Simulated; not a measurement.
# GeSb2Te4: structure and electronic properties, part 4 of 4

This session takes GeSb2Te4 and sets out to find the equilibrium cell, see whether it has a gap, which orbitals make up the states near it and how charge is shared and compare with the cell as listed.

DFT PBE, scalar-relativistic, plane waves, PAW.

## Step 5: Changing settings: chi_scale 0.1

File input.yaml:

```yaml
crystal:
  lattice:
    - [-3.0583613265, 3.0583613265, 6.0658885767]
    - [3.0583613265, -3.0583613265, 6.0658885767]
    - [3.0583613265, 3.0583613265, -6.0658885767]
  atoms:
    - { symbol: Ge, position: [0.0, 0.0, 0.0] }
    - { symbol: Sb, position: [0.5, 0.5, 0.0] }
    - { symbol: Sb, position: [0.25, 0.75, 0.5] }
    - { symbol: Te, position: [0.5034776083, 0.0034776083, 0.5] }
    - { symbol: Te, position: [0.2461633356, 0.2461633356, 0.0] }
    - { symbol: Te, position: [0.9965223917, 0.4965223917, 0.5] }
    - { symbol: Te, position: [0.7538366644, 0.7538366644, 0.0] }
basis:
  ecutwfc: 420
kpoints:
  mp_grid: { grid: [8, 8, 8] }
hamiltonian:
  xc: pbe
scf:
  occupations: { method: gaussian, width: 0.1 }
  initial_density: { chi_scale: 0.1 }
output:
  forces: true
  eigenvalues: true
  stress: true
```

Started as:

```
$ dft run input.yaml --threads 2 --pin off --max-ram 5120MiB --backend cpu --events-out ev --progress --plain --runs-dir out
```

Standard output, shortened:

```text
Warning: RAYON_NUM_THREADS=2 ignored (pool sized by the plan → 2); use --threads N
[...]
Pseudopotentials: kind: paw
Pseudopotential: Ge, paw, valence charge 14, recommended cutoff 420 eV (normal), Ge.paw
Pseudopotential: Sb, paw, valence charge 15, recommended cutoff 420 eV (normal), Sb.paw
Pseudopotential: Te, paw, valence charge 16, recommended cutoff 420 eV (normal), Te.paw
Functional definition: PBE
[...]
Crystal: 7 atoms, lattice volume = 226.951 Å³
[...]
  atom   4  Te     0.00000000     0.00000000    -0.00042370
  atom   5  Te     0.00000000     0.00000000    -0.00089838
  atom   6  Te    -0.00000000     0.00000000     0.00042370
  atom   7  Te    -0.00000000     0.00000000     0.00089838
[...]
--- Stress (GPa, compression-positive) ---
        0.005035       0.000000      -0.000000
        0.000000       0.005035       0.000000
       -0.000000       0.000000       0.002008
  P = ⅓ Tr σ = 0.0040 GPa (0.040 kbar)
--- Band table (eV; the first three rows and the last of 59) ---
[...]
```

It took 39 s on 2 threads of Arm Neoverse V2, shared host; peak memory 0.89 GiB.

| run | ending | energy change | pressure (GPa) | gap (eV) | force (eV/Å) | cycles | time |
| --- | --- | --- | --- | --- | --- | --- | --- |
| step 4 | converged | 0 | 0.0 | 0.00 | 0.00 | 7 | 4.4 min |
| variant | converged | 0.0 meV/atom | 0.0 | 0.00 | 0.00 | 11 | 39 s |

The changed start doesn't alter the result here (within 0.5 meV/atom).

## Step 6: Back to the database's cell

File input.yaml:

```yaml
crystal:
  lattice:
    - [-3.059575, 3.059575, 6.051415]
    - [3.059575, -3.059575, 6.051415]
    - [3.059575, 3.059575, -6.051415]
  atoms:
    - { symbol: Ge, position: [0.0, 0.0, 0.0] }
    - { symbol: Sb, position: [0.5, 0.5, 0.0] }
    - { symbol: Sb, position: [0.25, 0.75, 0.5] }
    - { symbol: Te, position: [0.50162, 0.00162, 0.5] }
    - { symbol: Te, position: [0.248162, 0.248162, 0.0] }
    - { symbol: Te, position: [0.99838, 0.49838, 0.5] }
    - { symbol: Te, position: [0.751838, 0.751838, 0.0] }
basis:
  ecutwfc: 420
kpoints:
  mp_grid: { grid: [8, 8, 8] }
hamiltonian:
  xc: pbe
scf:
  occupations: { method: gaussian, width: 0.1 }
output:
  forces: true
  stress: true
  eigenvalues: true
  populations: true
```

Started as:

```
$ dft run input.yaml --threads 2 --pin off --max-ram 5120MiB --backend cpu --events-out ev --progress --plain --runs-dir out
```

Standard output, shortened:

```text
Warning: RAYON_NUM_THREADS=2 ignored (pool sized by the plan → 2); use --threads N
[...]
[... 5 set-up lines as earlier in the session ...]
[...]
Crystal: 7 atoms, lattice volume = 226.589 Å³
[...]
--- Stress (GPa, compression-positive) ---
       -0.018831      -0.000000      -0.000000
       -0.000000      -0.018831      -0.000000
       -0.000000      -0.000000       0.785869
  P = ⅓ Tr σ = 0.2494 GPa (2.494 kbar)
--- Band table (eV; the first three rows and the last of 59) ---
[...]
--- Löwdin populations: 7 sites ---
  site symbol       q [e]
     0     Ge     14.0484
     1     Sb     14.7096
     2     Sb     14.6757
     3     Te     15.9906
     4     Te     16.1488
     5     Te     15.9906
     6     Te     16.1488
  spilling = 0.002660 (of n_electrons = 108.000000)
```

Wall time 48 s (2 threads of Arm Neoverse V2, shared host); peak memory 0.91 GiB.

By site:

| atom | Löwdin electrons |
| --- | --- |
| Ge1 | 14.05 |
| Sb2 | 14.71 |
| Sb3 | 14.68 |
| Te4 | 15.99 |
| Te5 | 16.15 |
| Te6 | 15.99 |
| Te7 | 16.15 |

The Löwdin counts miss 0.29 of the 108 electrons, which the atomic orbitals do not span, so they are no charges.

## Step 7: Changing settings: mp_grid.shift [0.5, 0.5, 0.5]

input.yaml, as its differences from that of step 6:

```diff
@@ -16,3 +16,3 @@
 kpoints:
-  mp_grid: { grid: [8, 8, 8] }
+  mp_grid: { grid: [8, 8, 8], shift: [0.5, 0.5, 0.5] }
 hamiltonian:
@@ -23,4 +23,3 @@
   forces: true
+  eigenvalues: true
   stress: true
-  eigenvalues: true
-  populations: true
```

Started as:

```
$ dft run input.yaml --threads 2 --pin off --max-ram 5120MiB --backend cpu --events-out ev --progress --plain --runs-dir out
```

Standard output, shortened:

```text
Warning: RAYON_NUM_THREADS=2 ignored (pool sized by the plan → 2); use --threads N
[...]
[... 5 set-up lines as earlier in the session ...]
[...]
Crystal: 7 atoms, lattice volume = 226.589 Å³
[...]
  atom   4  Te    -0.00000000     0.00000000     0.12011381
  atom   5  Te     0.00000000     0.00000000    -0.12625016
  atom   6  Te     0.00000000    -0.00000000    -0.12011381
  atom   7  Te    -0.00000000    -0.00000000     0.12625016
[...]
--- Stress (GPa, compression-positive) ---
       -0.024443       0.000000      -0.000000
        0.000000      -0.024443      -0.000000
       -0.000000      -0.000000       0.802941
  P = ⅓ Tr σ = 0.2514 GPa (2.514 kbar)
--- Band table (eV; the first three rows and the last of 56) ---
[...]
```

Wall time 36 s (2 threads of Arm Neoverse V2, shared host); peak memory 0.89 GiB.

| run | ending | energy change | pressure (GPa) | gap (eV) | force (eV/Å) | cycles | time |
| --- | --- | --- | --- | --- | --- | --- | --- |
| step 6 | converged | 0 | 0.2 | 0.00 | 0.13 | 7 | 48 s |
| variant | converged | -0.1 meV/atom | 0.3 | 0.00 | 0.13 | 9 | 36 s |

Changing the k-point mesh leaves the energy as it was (-0.1 meV/atom).

## Step 8: Atoms relaxed in the listed cell

input.yaml, as its differences from that of step 6:

```diff
@@ -25,2 +25,5 @@
   eigenvalues: true
-  populations: true
+relax:
+  adjacent_minimum: "off"
+  f_tol: 0.01
+  max_steps: 40
```

Started as:

```
$ dft run input.yaml --threads 2 --pin off --max-ram 5120MiB --backend cpu --events-out ev --progress --plain --runs-dir out
```

Standard output, shortened:

```text
Warning: output.stress: scf.convergence.dr2_threshold = 1e-7 eV (the SCF's general default) is looser than the 7e-10 eV advised for a printed stress (1e-10 eV for each atom of the cell: 7). What an SCF threshold leaves in a stress goes as its square root, and in the free energy as the [...]
Warning: RAYON_NUM_THREADS=2 ignored (pool sized by the plan → 2); use --threads N
[...]
[... 3 set-up lines as earlier in the session ...]
[...]
  F+E_penalty+E_count = -45183.84968421 eV   max|allowed force component| = 3.926e-3 eV/Å
  atoms:
    - { symbol: Ge, position: [3.0714011445082185e-20, 3.071401144508293e-20, -9.652906623016842e-35] }
    - { symbol: Sb, position: [0.5, 0.5, -7.142026836214646e-34] }
    - { symbol: Sb, position: [0.25000000000000006, 0.7499999999999999, 0.49999999999999994] }
    - { symbol: Te, position: [0.5041127432134671, 0.004112743213467207, 0.49999999999999994] }
    - { symbol: Te, position: [0.2461223104057008, 0.2461223104057008, 1.1197218489296855e-19] }
    - { symbol: Te, position: [0.9958872567865327, 0.4958872567865326, 0.49999999999999994] }
    - { symbol: Te, position: [0.7538776895942992, 0.7538776895942992, -1.11972184892968e-19] }
```

Wall time 2.3 min (2 threads of Arm Neoverse V2, shared host); peak memory 0.95 GiB.

Relaxation path:

```csv
step,energy from step 1 (eV/cell),largest force component (eV/Å)
1,0.0000,0.1251
2,-0.0040,0.0964
3,-0.0066,0.0039
4,-0.0066,0.0039
```

Step 1 is the start.

## Step 9: Results

This closing draws on all 4 parts. Changes of volume or cell count from the first structure of part 1.

| quantity | value |
| --- | --- |
| relaxed cell (conventional) | a = 6.117 Å, b = 6.117 Å, c = 12.132 Å, α = 90.00°, β = 90.00°, γ = 90.00° |
| space group (0.01 Å) | I-4m2 (No. 119) |
| volume | 32.42 Å³/atom |
| formation energy (elements from runs with the same settings, not shown) | -0.01 eV/atom |
| gap | none (metal) |
| states at the Fermi level | 0.26 per eV per cell |
| Bader charges | Ge +0.41, Sb +0.50 to +0.55, Te -0.39 to -0.34 e |
| listed cell | 1.0 meV/atom above the relaxed cell, 0.2 GPa, gap none (metal) |
| listed cell, atoms relaxed | 0.1 meV/atom above the relaxed cell, 0.0 GPa, gap none (metal) |
| step 5, run with chi_scale 0.1 (against step 4) | 0.0 meV/atom |
| step 7, run with mp_grid.shift [0.5, 0.5, 0.5] (against step 6) | -0.1 meV/atom |

The volume hardly moved (+0.2 %). Bands cross the Fermi level: a metal at this level of theory. Of the projected weight within 0.25 eV of the Fermi level, the largest part is Te 5p (65 %) and Sb 5p (21 %). Bader charges reach 0.6 e, so charge transfer in this metal is moderate. These runs have no spin-orbit coupling; with Sb, Te it would split and shift bands.
